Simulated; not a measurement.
# LuSb: bands on a fine mesh, and optics

Aim: levels on a fine mesh, and what follows from them: optical spectra of independent particles, band edges or the Fermi surface. Runs: cell and atoms relaxed (PAW); reference run (PAW and LAPW).

Computed with an electronic-structure code (DFT LDA, frozen-core PAW and all-electron LAPW, scalar-relativistic unless said, unless a step's input says otherwise).

**What is known from experiment.**

All the values come from films grown by molecular-beam epitaxy on GaSb(001) [1, 2]. The substrate's lattice parameter is about 0.7% larger than that of LuSb [2], so a coherent film would be under slight in-plane tension.

Shubnikov–de Haas (SdH) oscillations at 2 K give Fermi wavevectors for films of two thicknesses. From 40 to 20 monolayers, the hole pocket β at Γ shrinks from 0.1504 to 0.1436 Å⁻¹, while the electron pocket α at X, along its semi-minor axis, barely changes, from 0.112 to 0.1107 Å⁻¹ [1]. The source attributes the change in electronic structure to dimensional confinement [1]. The 40-monolayer values are therefore the ones to set beside a bulk calculation; the thinner film calls for a slab.

Effective masses come from two techniques. Thermal damping of the SdH oscillations gives 0.19 mₑ for α and 0.22 mₑ for β in a 14.2 nm film [2]. These are cyclotron masses, to be compared with a calculated orbital average. Parabolic fits to photoemission bands give masses along single directions: 0.09 and 1.02 mₑ along the minor and major axes of α, 0.26 mₑ for β along [100], and 0.45 and 0.36 mₑ for the hole pocket δ along [100] and [110] [2]. Spin–orbit coupling is essential in calculating the hole masses, since it splits the Sb 5p bands at Γ by several tenths of an eV.

A Bloch–Grüneisen description of the resistivity gives a Debye temperature of 267 K, far below that of single crystals [2]. It comes from a thin film with growth defects and is doubtful as a test of bulk phonons.

Sources

[1] "Controlling magnetoresistance by tuning semimetallicity through dimensional confinement and heteroepitaxy" (2020, arXiv:2002.06167)
[2] "Weak antilocalization in quasi-two-dimensional electronic states of epitaxial LuSb thin films" (2019, arXiv:1902.00048)

This is context; the session makes no direct comparison.

## 1. The structure to begin with

It takes space group Fm-3m (No. 225, cubic). Conventional cell: a = 6.079 Å, b = 6.079 Å, c = 6.079 Å, α = 90.00°, β = 90.00°, γ = 90.00°. Around Lu (site symmetry m-3m) lie 6 Sb at 3.04 Å. Sb (site symmetry m-3m) has 6 Lu at 3.04 Å as nearest neighbours.

As a file:

```cif
data_structure
_symmetry_space_group_name_H-M 'Fm-3m'
_symmetry_Int_Tables_number 225
_cell_length_a 6.0787
_cell_length_b 6.0787
_cell_length_c 6.0787
_cell_angle_alpha 90.000
_cell_angle_beta 90.000
_cell_angle_gamma 90.000
_cell_volume 224.61
loop_
_atom_site_label
_atom_site_type_symbol
_atom_site_symmetry_multiplicity
_atom_site_Wyckoff_symbol
_atom_site_fract_x
_atom_site_fract_y
_atom_site_fract_z
_atom_site_occupancy
Lu1 Lu 4 a 0.00000 0.00000 0.00000 1
Sb1 Sb 4 b 0.50000 0.00000 0.00000 1
```

Cartesian axes are those of the input's lattice vectors. The structure goes back to a database entry.

## 2. Cell and atoms relaxed, PAW

Input file input.yaml:

```yaml
crystal:
  lattice:
    - [0.0, 3.0393308489, 3.0393308489]
    - [3.0393308489, 0.0, 3.0393308489]
    - [3.0393308489, 3.0393308489, 0.0]
  atoms:
    - { symbol: Lu, position: [0.0, 0.0, 0.0] }
    - { symbol: Sb, position: [0.5, 0.5, 0.5] }
kpoints:
  mp_grid: { grid: [12, 12, 12] }
scf:
  occupations: { method: fermi_dirac, width: 0.1 }
hamiltonian:
  xc: lda
  pseudopotentials: { kind: paw }
relax:
  f_tol: 0.002
  max_steps: 80
  cell: {}
output:
  forces: true
  stress: true
```

Run with:

```sh
> dft run input.yaml --threads 1 --pin off --max-ram 3072MiB --backend cpu --events-out ev --progress --plain --runs-dir out
```

What it wrote:

```text
Engine: dft
Pseudopotentials: kind: paw
Pseudopotential: Lu, paw, valence charge 25, recommended cutoff 420 eV (normal), Lu.paw
Pseudopotential: Sb, paw, valence charge 15, recommended cutoff 420 eV (normal), Sb.paw
Functional definition: SPW92
  exchange = slater_x
  correlation = pw_c
Crystal: 2 atoms, lattice volume = 56.152 Å³
Basis set: ecut = 420 eV, 1067 PW (Γ)
Bands: 24, of which v1, the nominal top of the filled ones, is band 20 counted from 1 (19 counted from 0)
Symmetry: 48 space group operations
Space group: Fm-3m (ITA 225), of the structure as read, at distance tolerance 3.8e-5 Å
k-points: 72 of 1728
Non-local potential: Lu, projectors of the file, l = 0: 3, l = 1: 2, l = 2: 2, l = 3: 3
Non-local potential: Sb, projectors of the file, l = 0: 2, l = 1: 2, l = 2: 2, l = 3: 2
PAW form: soft (Blöchl's): semilocal exchange-correlation on the pseudo side does not see the compensation charge
PAW frozen core: Lu, regenerated for the run's functional, and the local potential with it (the file was generated under x = pbe(κ = 0.804, μ = 0.2195149727645171), c = pbe(β = 0.06672455060314922))
PAW frozen core: Sb, regenerated for the run's functional, and the local potential with it (the file was generated under x = pbe(κ = 0.804, μ = 0.2195149727645171), c = pbe(β = 0.06672455060314922))
PAW one-centre angular grid: Lu, 590 points (default); XC on 64 Gauss nodes
PAW one-centre angular grid: Sb, 590 points (default); XC on 64 Gauss nodes
Initial density: superposition of atomic densities (neutral atoms: chi_scale 0, normalization atom), corrected by the library's trained network
Initial wavefunctions: pseudopotential atomic-orbital guess
Functional: x = slater, c = lda
SCF iter   1: F=—  HF=-20830.863641 eV  |F-HF|=—  |Δ(HF+E_count)|=         —  Δρ=5.41e-3  dr2=6.57e-3  ethr=1.77e-3  ⟨swp⟩=5.2  Hψ=8185  notcnv=0
preconditioner: auto → Kerker (q_TF=auto, 2.578 Å⁻¹)  [metal: Δε(μ)=0.154 eV  Ē_g=17.256 eV  σ=0.100 eV  W_gap=0.36  n_scr=14 (ndim 8)  ℏωp=30.5 eV  f_vac=0.000  D(μ)=0.28/eV (n_scr^D=0)]
SCF iter   2: F=—  HF=-20830.859921 eV  |F-HF|=—  |Δ(HF+E_count)|=   3.72e-3  Δρ=3.04e-3  dr2=2.44e-3  ethr=1.64e-5  ⟨swp⟩=2.7  Hψ=4544  notcnv=0
SCF iter   3: F=—  HF=-20830.858953 eV  |F-HF|=—  |Δ(HF+E_count)|=   9.68e-4  Δρ=1.77e-3  dr2=9.85e-4  ethr=6.10e-6  ⟨swp⟩=2.3  Hψ=3153  notcnv=0
SCF iter   4: F=—  HF=-20830.858707 eV  |F-HF|=—  |Δ(HF+E_count)|=   2.46e-4  Δρ=7.39e-4  dr2=2.71e-4  ethr=2.46e-6  ⟨swp⟩=2.0  Hψ=2256  notcnv=0
SCF iter   5: F=—  HF=-20830.858642 eV  |F-HF|=—  |Δ(HF+E_count)|=   6.50e-5  Δρ=1.41e-4  dr2=2.00e-5  ethr=6.78e-7  ⟨swp⟩=2.3  Hψ=3171  notcnv=0
SCF iter   6: F=—  HF=-20830.858636 eV  |F-HF|=—  |Δ(HF+E_count)|=   5.07e-6  Δρ=3.66e-5  dr2=8.05e-7  ethr=5.01e-8  ⟨swp⟩=2.0  Hψ=2909  notcnv=0
SCF iter   7: F=—  HF=-20830.858636 eV  |F-HF|=—  |Δ(HF+E_count)|=   4.44e-9  Δρ=9.55e-6  dr2=5.82e-8  ethr=2.50e-10  ⟨swp⟩=5.4  Hψ=10821  notcnv=0
SCF iter   8: F=-20830.858636 eV  HF=-20830.858636 eV  |F-HF|=2.98e-8  |Δ(HF+E_count)|=   6.53e-8  Δρ=2.17e-6  dr2=1.65e-9  ethr=1.46e-10  ⟨swp⟩=6.3  Hψ=8303  notcnv=0
SCF 1 converged in 8 iterations: F = -20830.858636 eV  dr2 = 1.65e-9
relax step   1: F+E_penalty+E_count = -20830.85863637 eV  Δ(F+E_penalty+E_count) = +0.000e0 eV  max|allowed force component| = 2.800e-29 eV/Å  Δτ_max = 0.0000 Å  P = -4.716 GPa  Ω = 56.152 Å³  (8 SCF iters, dr2 threshold 1.00e-7 eV, accepted)
Crystal: 2 atoms, lattice volume = 49.029 Å³
Basis set: ecut = 420 eV, 941 PW (Γ)
Initial density: handed on by an earlier stage of this run
Initial wavefunctions: those handed on with the density
iter 1 solved again at ethr=1.35e-4 eV; its pass at ethr=3.10e-3 eV (dr2=5.40e-2 eV) is discarded
SCF iter   1: F=—  HF=-20830.901359 eV  |F-HF|=—  |Δ(HF+E_count)|=         —  Δρ=7.46e-3  dr2=5.61e-2  ethr=1.35e-4  ⟨swp⟩=1.9  Hψ=13633  notcnv=0
preconditioner: auto → Kerker (q_TF=auto, 2.637 Å⁻¹)  [metal: Δε(μ)=0.064 eV  Ē_g=17.417 eV  σ=0.100 eV  W_gap=0.16  n_scr=14 (ndim 8)  ℏωp=32.7 eV  f_vac=0.000  D(μ)=0.35/eV (n_scr^D=0)]
SCF iter   2: F=—  HF=-20830.886660 eV  |F-HF|=—  |Δ(HF+E_count)|=   1.47e-2  Δρ=4.84e-3  dr2=2.44e-2  ethr=1.35e-4  ⟨swp⟩=2.0  Hψ=1853  notcnv=0
SCF iter   3: F=—  HF=-20830.879452 eV  |F-HF|=—  |Δ(HF+E_count)|=   7.21e-3  Δρ=1.42e-3  dr2=1.15e-3  ethr=6.10e-5  ⟨swp⟩=2.2  Hψ=3396  notcnv=0
SCF iter   4: F=—  HF=-20830.879754 eV  |F-HF|=—  |Δ(HF+E_count)|=   3.02e-4  Δρ=8.55e-4  dr2=3.72e-4  ethr=2.88e-6  ⟨swp⟩=3.2  Hψ=4611  notcnv=0
SCF iter   5: F=—  HF=-20830.879129 eV  |F-HF|=—  |Δ(HF+E_count)|=   6.24e-4  Δρ=5.96e-4  dr2=2.26e-4  ethr=9.30e-7  ⟨swp⟩=3.0  Hψ=4058  notcnv=0
SCF iter   6: F=—  HF=-20830.879033 eV  |F-HF|=—  |Δ(HF+E_count)|=   9.65e-5  Δρ=1.84e-4  dr2=2.24e-5  ethr=5.66e-7  ⟨swp⟩=2.1  Hψ=3120  notcnv=0
SCF iter   7: F=—  HF=-20830.879015 eV  |F-HF|=—  |Δ(HF+E_count)|=   1.73e-5  Δρ=6.75e-5  dr2=2.96e-6  ethr=5.60e-8  ⟨swp⟩=3.2  Hψ=4408  notcnv=0
SCF iter   8: F=-20830.879014 eV  HF=-20830.879014 eV  |F-HF|=1.03e-7  |Δ(HF+E_count)|=   1.11e-6  Δρ=1.56e-5  dr2=1.94e-7  ethr=5.00e-10  ⟨swp⟩=5.5  Hψ=10866  notcnv=0
SCF 2 converged in 8 iterations: F = -20830.879014 eV  dr2 = 1.94e-7
relax step   2: F+E_penalty+E_count = -20830.87901401 eV  Δ(F+E_penalty+E_count) = -2.038e-2 eV  max|allowed force component| = 2.107e-29 eV/Å  Δτ_max = 0.0000 Å  P = +4.986 GPa  Ω = 49.029 Å³  energy of the carried Pulay correction = +1.833e-3 eV  (8 SCF iters, dr2 threshold 2.00e-7 eV, accepted)
Crystal: 2 atoms, lattice volume = 52.448 Å³
Basis set: ecut = 420 eV, 965 PW (Γ)
iter 1 solved again at ethr=4.01e-5 eV; its pass at ethr=3.10e-3 eV (dr2=1.61e-2 eV) is discarded
SCF iter   1: F=—  HF=-20830.929460 eV  |F-HF|=—  |Δ(HF+E_count)|=         —  Δρ=3.93e-3  dr2=1.69e-2  ethr=4.01e-5  ⟨swp⟩=2.0  Hψ=12150  notcnv=0
preconditioner: auto → Kerker (q_TF=auto, 2.608 Å⁻¹)  [metal: Δε(μ)=0.131 eV  Ē_g=17.426 eV  σ=0.100 eV  W_gap=0.32  n_scr=14 (ndim 8)  ℏωp=31.6 eV  f_vac=0.000  D(μ)=0.28/eV (n_scr^D=0)]
SCF iter   2: F=—  HF=-20830.925103 eV  |F-HF|=—  |Δ(HF+E_count)|=   4.36e-3  Δρ=2.51e-3  dr2=7.47e-3  ethr=4.01e-5  ⟨swp⟩=2.0  Hψ=1904  notcnv=0
SCF iter   3: F=—  HF=-20830.923370 eV  |F-HF|=—  |Δ(HF+E_count)|=   1.73e-3  Δρ=1.09e-3  dr2=4.83e-4  ethr=1.87e-5  ⟨swp⟩=2.0  Hψ=3161  notcnv=0
SCF iter   4: F=—  HF=-20830.922809 eV  |F-HF|=—  |Δ(HF+E_count)|=   5.61e-4  Δρ=4.52e-4  dr2=1.11e-4  ethr=1.21e-6  ⟨swp⟩=3.0  Hψ=4231  notcnv=0
SCF iter   5: F=—  HF=-20830.922782 eV  |F-HF|=—  |Δ(HF+E_count)|=   2.65e-5  Δρ=3.18e-4  dr2=7.09e-5  ethr=2.78e-7  ⟨swp⟩=3.3  Hψ=4267  notcnv=0
SCF iter   6: F=—  HF=-20830.922752 eV  |F-HF|=—  |Δ(HF+E_count)|=   2.95e-5  Δρ=8.79e-5  dr2=5.35e-6  ethr=1.77e-7  ⟨swp⟩=2.0  Hψ=3100  notcnv=0
SCF iter   7: F=—  HF=-20830.922751 eV  |F-HF|=—  |Δ(HF+E_count)|=   1.30e-6  Δρ=2.96e-5  dr2=5.96e-7  ethr=1.34e-8  ⟨swp⟩=2.8  Hψ=3618  notcnv=0
SCF iter   8: F=—  HF=-20830.922751 eV  |F-HF|=—  |Δ(HF+E_count)|=   2.84e-8  Δρ=2.31e-5  dr2=3.44e-7  ethr=5.00e-10  ⟨swp⟩=5.9  Hψ=8591  notcnv=0
SCF iter   9: F=-20830.922751 eV  HF=-20830.922751 eV  |F-HF|=2.89e-8  |Δ(HF+E_count)|=   1.23e-7  Δρ=6.04e-6  dr2=2.70e-8  ethr=5.00e-10  ⟨swp⟩=5.9  Hψ=8089  notcnv=0
SCF 3 converged in 9 iterations: F = -20830.922751 eV  dr2 = 2.70e-8
relax step   3: F+E_penalty+E_count = -20830.92275102 eV  Δ(F+E_penalty+E_count) = -4.374e-2 eV  max|allowed force component| = 9.138e-30 eV/Å  Δτ_max = 0.0000 Å  P = -0.500 GPa  Ω = 52.448 Å³  energy of the carried Pulay correction = +9.233e-4 eV  (9 SCF iters, dr2 threshold 2.00e-7 eV, accepted)
Crystal: 2 atoms, lattice volume = 52.117 Å³
iter 1 solved again at ethr=2.23e-7 eV; its pass at ethr=3.10e-3 eV (dr2=8.93e-5 eV) is discarded
SCF iter   1: F=—  HF=-20830.923458 eV  |F-HF|=—  |Δ(HF+E_count)|=         —  Δρ=3.60e-4  dr2=1.45e-4  ethr=2.23e-7  ⟨swp⟩=3.0  Hψ=11491  notcnv=0
preconditioner: auto → Kerker (q_TF=auto, 2.611 Å⁻¹)  [metal: Δε(μ)=0.077 eV  Ē_g=17.383 eV  σ=0.100 eV  W_gap=0.19  n_scr=14 (ndim 8)  ℏωp=31.7 eV  f_vac=0.000  D(μ)=0.31/eV (n_scr^D=0)]
SCF iter   2: F=—  HF=-20830.923421 eV  |F-HF|=—  |Δ(HF+E_count)|=   3.67e-5  Δρ=2.20e-4  dr2=5.48e-5  ethr=2.23e-7  ⟨swp⟩=2.0  Hψ=2291  notcnv=0
SCF iter   3: F=—  HF=-20830.923401 eV  |F-HF|=—  |Δ(HF+E_count)|=   2.04e-5  Δρ=3.30e-5  dr2=7.78e-7  ethr=1.37e-7  ⟨swp⟩=2.4  Hψ=3038  notcnv=0
SCF iter   4: F=—  HF=-20830.923402 eV  |F-HF|=—  |Δ(HF+E_count)|=   6.32e-7  Δρ=3.33e-5  dr2=4.06e-7  ethr=5.00e-10  ⟨swp⟩=6.9  Hψ=10192  notcnv=0
SCF iter   5: F=—  HF=-20830.923401 eV  |F-HF|=—  |Δ(HF+E_count)|=   1.60e-7  Δρ=9.35e-6  dr2=7.27e-8  ethr=5.00e-10  ⟨swp⟩=4.8  Hψ=10259  notcnv=0
SCF iter   6: F=-20830.923401 eV  HF=-20830.923401 eV  |F-HF|=2.54e-8  |Δ(HF+E_count)|=   8.09e-8  Δρ=5.57e-6  dr2=2.04e-8  ethr=1.82e-10  ⟨swp⟩=5.7  Hψ=7399  notcnv=0
SCF 4 converged in 6 iterations: F = -20830.923401 eV  dr2 = 2.04e-8
```

## 3. The log goes on: cell and atoms relaxed by PAW

Output, continued:

```text
relax step   4: F+E_penalty+E_count = -20830.92340132 eV  Δ(F+E_penalty+E_count) = -6.503e-4 eV  max|allowed force component| = 2.357e-29 eV/Å  Δτ_max = 0.0000 Å  P = -0.044 GPa  Ω = 52.117 Å³  energy of the carried Pulay correction = +1.009e-3 eV  (6 SCF iters, dr2 threshold 2.00e-7 eV, accepted)
Initial wavefunctions: pseudopotential atomic-orbital guess (no wavefunctions were taken with the density)
iter 1 solved again at ethr=4.48e-8 eV; its pass at ethr=3.10e-3 eV (dr2=1.79e-5 eV) is discarded
SCF iter   1: F=—  HF=-20830.922488 eV  |F-HF|=—  |Δ(HF+E_count)|=         —  Δρ=7.43e-5  dr2=3.85e-7  ethr=4.48e-8  ⟨swp⟩=5.8  Hψ=16624  notcnv=0
preconditioner: auto → Kerker (q_TF=auto, 2.611 Å⁻¹)  [metal: Δε(μ)=0.080 eV  Ē_g=17.387 eV  σ=0.100 eV  W_gap=0.20  n_scr=14 (ndim 8)  ℏωp=31.7 eV  f_vac=0.000  D(μ)=0.30/eV (n_scr^D=0)]
SCF iter   2: F=—  HF=-20830.922487 eV  |F-HF|=—  |Δ(HF+E_count)|=   1.58e-6  Δρ=5.08e-5  dr2=5.28e-7  ethr=9.63e-10  ⟨swp⟩=3.0  Hψ=4313  notcnv=0
SCF iter   3: F=—  HF=-20830.922487 eV  |F-HF|=—  |Δ(HF+E_count)|=   2.09e-7  Δρ=3.06e-5  dr2=9.95e-8  ethr=9.63e-10  ⟨swp⟩=2.8  Hψ=3416  notcnv=0
SCF iter   4: F=—  HF=-20830.922487 eV  |F-HF|=—  |Δ(HF+E_count)|=   3.16e-9  Δρ=4.42e-6  dr2=3.08e-9  ethr=2.49e-10  ⟨swp⟩=2.0  Hψ=3086  notcnv=0
SCF iter   5: F=—  HF=-20830.922487 eV  |F-HF|=—  |Δ(HF+E_count)|=   2.23e-9  Δρ=9.96e-7  dr2=3.64e-10  ethr=7.70e-12  ⟨swp⟩=3.2  Hψ=4037  notcnv=0
SCF iter   6: F=—  HF=-20830.922487 eV  |F-HF|=—  |Δ(HF+E_count)|=  1.09e-10  Δρ=3.03e-7  dr2=7.85e-11  ethr=1.00e-12  ⟨swp⟩=2.0  Hψ=3107  notcnv=0
SCF iter   7: F=—  HF=-20830.922487 eV  |F-HF|=—  |Δ(HF+E_count)|=    0.00e0  Δρ=1.54e-7  dr2=2.07e-11  ethr=1.00e-12  ⟨swp⟩=8.2  Hψ=11830  notcnv=0
SCF iter   8: F=-20830.922487 eV  HF=-20830.922487 eV  |F-HF|=3.64e-12  |Δ(HF+E_count)|=  7.28e-12  Δρ=3.61e-8  dr2=9.55e-13  ethr=1.00e-12  ⟨swp⟩=7.4  Hψ=10303  notcnv=0
SCF 5 converged in 8 iterations: F = -20830.922487 eV  dr2 = 9.55e-13
relax step   5: F+E_penalty+E_count = -20830.92248666 eV  Δ(F+E_penalty+E_count) = +9.147e-4 eV  max|allowed force component| = 1.571e-29 eV/Å  Δτ_max = 0.0000 Å  P = -0.053 GPa  Ω = 52.117 Å³  stress off target by 5.27e-2 GPa  SCF on the basis re-selected at this cell (its energy is not comparable with the rows above)  (8 SCF iters)
basis re-selected at this cell: Δ(F+E_penalty+E_count) = +9.147e-4 eV, ΔP = -0.009 GPa vs the last step (what re-selecting the basis moved, of the pressure what is left beyond the Pulay correction that the steps carried, after the strain that the cell walked since its last selection, with what the two solves' SCF thresholds leave and, on support functions, any second-order correction that the steps lacked; it is no measure of the basis error at this ecutwfc). This SCF's stress stands 5.27e-2 GPa from its target on what of the cell is left free (relax.cell.stress_tol is 5.00e-2 GPa) and its largest allowed force component is 1.57e-29 eV/Å (relax.f_tol is 2.00e-3 eV/Å): not within both, so this SCF does not close the relaxation
Crystal: 2 atoms, lattice volume = 52.080 Å³
iter 1 solved again at ethr=2.68e-9 eV; its pass at ethr=3.10e-3 eV (dr2=1.07e-6 eV) is discarded
SCF iter   1: F=—  HF=-20830.922503 eV  |F-HF|=—  |Δ(HF+E_count)|=         —  Δρ=3.96e-5  dr2=1.73e-6  ethr=2.68e-9  ⟨swp⟩=3.1  Hψ=11396  notcnv=0
preconditioner: auto → Kerker (q_TF=auto, 2.611 Å⁻¹)  [metal: Δε(μ)=0.078 eV  Ē_g=17.387 eV  σ=0.100 eV  W_gap=0.19  n_scr=14 (ndim 8)  ℏωp=31.7 eV  f_vac=0.000  D(μ)=0.30/eV (n_scr^D=0)]
SCF iter   2: F=—  HF=-20830.922502 eV  |F-HF|=—  |Δ(HF+E_count)|=   4.37e-7  Δρ=2.42e-5  dr2=6.70e-7  ethr=2.68e-9  ⟨swp⟩=2.0  Hψ=2266  notcnv=0
SCF iter   3: F=—  HF=-20830.922502 eV  |F-HF|=—  |Δ(HF+E_count)|=   2.36e-7  Δρ=5.51e-6  dr2=1.18e-8  ethr=1.68e-9  ⟨swp⟩=2.4  Hψ=3005  notcnv=0
SCF iter   4: F=—  HF=-20830.922502 eV  |F-HF|=—  |Δ(HF+E_count)|=   6.27e-9  Δρ=3.37e-6  dr2=6.95e-9  ethr=1.73e-11  ⟨swp⟩=7.0  Hψ=9781  notcnv=0
SCF iter   5: F=-20830.922502 eV  HF=-20830.922502 eV  |F-HF|=4.62e-10  |Δ(HF+E_count)|=   1.03e-8  Δρ=1.64e-6  dr2=1.22e-9  ethr=1.73e-11  ⟨swp⟩=6.7  Hψ=8820  notcnv=0
SCF 6 converged in 5 iterations: F = -20830.922502 eV  dr2 = 1.22e-9
relax step   6: F+E_penalty+E_count = -20830.92250224 eV  Δ(F+E_penalty+E_count) = -1.558e-5 eV  max|allowed force component| = 2.656e-29 eV/Å  Δτ_max = 0.0000 Å  P = -0.002 GPa  Ω = 52.080 Å³  energy of the carried Pulay correction = +9.393e-6 eV  (5 SCF iters, dr2 threshold 6.93e-9 eV, accepted)
iter 1 solved again at ethr=4.77e-8 eV; its pass at ethr=3.10e-3 eV (dr2=1.91e-5 eV) is discarded
SCF iter   1: F=—  HF=-20830.922484 eV  |F-HF|=—  |Δ(HF+E_count)|=         —  Δρ=2.74e-6  dr2=1.85e-9  ethr=4.77e-8  ⟨swp⟩=6.0  Hψ=16673  notcnv=0
eigensolver tolerance schedule: the retry pair's looser diagonalisation over-reported the residual by 10323.08 of it (diagonalisation noise at 0.19 of the residual, at the tolerance the schedule requests for it); recorded, not acted on — ethr = c·dr2/N_el stays at c = 1.0e-1
preconditioner: auto → Kerker (q_TF=auto, 2.611 Å⁻¹)  [metal: Δε(μ)=0.079 eV  Ē_g=17.388 eV  σ=0.100 eV  W_gap=0.19  n_scr=14 (ndim 8)  ℏωp=31.7 eV  f_vac=0.000  D(μ)=0.30/eV (n_scr^D=0)]
SCF iter   2: F=—  HF=-20830.922484 eV  |F-HF|=—  |Δ(HF+E_count)|=   3.86e-7  Δρ=1.73e-6  dr2=1.01e-9  ethr=4.62e-12  ⟨swp⟩=4.4  Hψ=6178  notcnv=0
SCF iter   3: F=—  HF=-20830.922484 eV  |F-HF|=—  |Δ(HF+E_count)|=  2.55e-10  Δρ=7.39e-7  dr2=3.10e-10  ethr=2.51e-12  ⟨swp⟩=2.1  Hψ=3096  notcnv=0
SCF iter   4: F=—  HF=-20830.922484 eV  |F-HF|=—  |Δ(HF+E_count)|=  7.28e-11  Δρ=3.90e-7  dr2=8.82e-11  ethr=1.00e-12  ⟨swp⟩=2.0  Hψ=3091  notcnv=0
SCF iter   5: F=—  HF=-20830.922484 eV  |F-HF|=—  |Δ(HF+E_count)|=  4.00e-11  Δρ=2.54e-7  dr2=4.85e-11  ethr=1.00e-12  ⟨swp⟩=2.0  Hψ=2293  notcnv=0
SCF iter   6: F=-20830.922484 eV  HF=-20830.922484 eV  |F-HF|=1.46e-11  |Δ(HF+E_count)|=  3.64e-12  Δρ=1.44e-7  dr2=8.44e-12  ethr=1.00e-12  ⟨swp⟩=7.0  Hψ=12768  notcnv=0
SCF 7 converged in 6 iterations: F = -20830.922484 eV  dr2 = 8.44e-12
relax step   7: F+E_penalty+E_count = -20830.92248380 eV  Δ(F+E_penalty+E_count) = +1.844e-5 eV  max|allowed force component| = 2.376e-29 eV/Å  Δτ_max = 0.0000 Å  P = -0.002 GPa  Ω = 52.080 Å³  stress off target by 1.71e-3 GPa  SCF on the basis re-selected at this cell (its energy is not comparable with the rows above)  (6 SCF iters)
basis re-selected at this cell: Δ(F+E_penalty+E_count) = +1.844e-5 eV, ΔP = +0.000 GPa vs the last step (what re-selecting the basis moved, of the pressure what is left beyond the Pulay correction that the steps carried, after the strain that the cell walked since its last selection, with what the two solves' SCF thresholds leave and, on support functions, any second-order correction that the steps lacked; it is no measure of the basis error at this ecutwfc). This SCF's stress stands 1.71e-3 GPa from its target on what of the cell is left free (relax.cell.stress_tol is 5.00e-2 GPa) and its largest allowed force component is 2.38e-29 eV/Å (relax.f_tol is 2.00e-3 eV/Å): within both
SCF converged after 6 iterations
Free energy (F): -20830.922484 eV
Harris-Foulkes:  -20830.922484 eV  (|F-HF|=1.46e-11)
Internal energy: -20830.912167 eV  (E = F + TS)
E sigma→0 (E₀):  -20830.917325 eV
Entropy (-TS):   -0.010317 eV (-5.158 meV/atom)
Fermi energy:    13.175654 eV
--- Per-component energies (eV) ---
  E_band       = -132.238759
  E_kinetic    = 631.606553
  E_local      = -8340.291097  (includes V_loc(G=0)·N_el)
  E_nonlocal   = 955.434105
  E_hartree    = 3566.313928
  E_xc         = -356.163046
  E_vxc        = -357.764180  (∫ρ·V_xc dr)
  E_paw        = -11564.842772  (= ΣΔE_a)
  E_vpaw       = -153.851897  (= ΣTr[D̂ρ^β])
  E_aug_tail   = 0.000025  (compensation charges beyond the density's cutoff)
  E_ewald      = -5725.847322
  E_core_change = 2.877458  (= ΣΔE_core)
  E_smearing   = -0.010317  (= −TS)
  E_closure    = -0.000000  (closes the sum)
  Σ components = -20830.922484   (vs F -20830.922484, Δ=0.00e0)
--- Forces (eV/Å), atoms counted from 1 ---
  atom   1  Lu    -0.00000000     0.00000000     0.00000000
  atom   2  Sb     0.00000000    -0.00000000    -0.00000000
  max |Σ_I F_I| component: 4.50e-29 eV/Å
--- Stress (GPa, compression-positive) ---
       -0.001711      -0.000000      -0.000000
       -0.000000      -0.001711      -0.000000
       -0.000000       0.000000      -0.001711
  P = ⅓ Tr σ = -0.0017 GPa (-0.017 kbar)
--- Relaxed structure (5 steps of the walk, 5 accepted, 2 SCFs on fresh bases) ---
  F+E_penalty+E_count = -20830.92248380 eV   max|allowed force component| = 2.376e-29 eV/Å   (the final SCF, on the basis selected at the relaxed cell)
  cell:  # Å, volume = 52.0804 Å³
    - [-5.483654592542888e-35, 2.964022255676465, 2.964022255676465]
    - [2.964022255676465, -2.5874936124273014e-34, 2.964022255676465]
    - [2.964022255676465, 2.964022255676465, -2.0371694770884785e-34]
  atoms:
    - { symbol: Lu, position: [-8.580935286983698e-36, 1.1881295012768146e-35, 5.280575561167598e-36] }
    - { symbol: Sb, position: [0.5, 0.5, 0.5] }
```

It took 36 s on 1 thread of Arm Neoverse V2, shared host; peak memory 0.39 GiB.

The steps of the relaxation:

```tsv
step	energy from step 1 (eV/cell)	largest force component (eV/Å)	pressure (GPa)	volume (Å³)
1	0.0000	0.0000	-4.72	56.15
2	-0.0204	0.0000	4.99	49.03
3	-0.0641	0.0000	-0.50	52.45
4	-0.0648	0.0000	-0.04	52.12
5	-0.0639	0.0000	-0.05	52.12
6	-0.0639	0.0000	0.00	52.08
7	-0.0638	0.0000	0.00	52.08
```

Step 1 is the start. Steps 5, 7 repeat the geometry before on a plane-wave basis chosen anew for that cell, so the energy can jump there without any move; the table keeps such jumps.

| input's cell | before | after | change |
| --- | --- | --- | --- |
| a (Å) | 4.298 | 4.192 | -2.5 % |
| b (Å) | 4.298 | 4.192 | -2.5 % |
| c (Å) | 4.298 | 4.192 | -2.5 % |
| volume (Å³/atom) | 28.08 | 26.04 | -7.3 % |

(Part 1 of 2 ends here.)
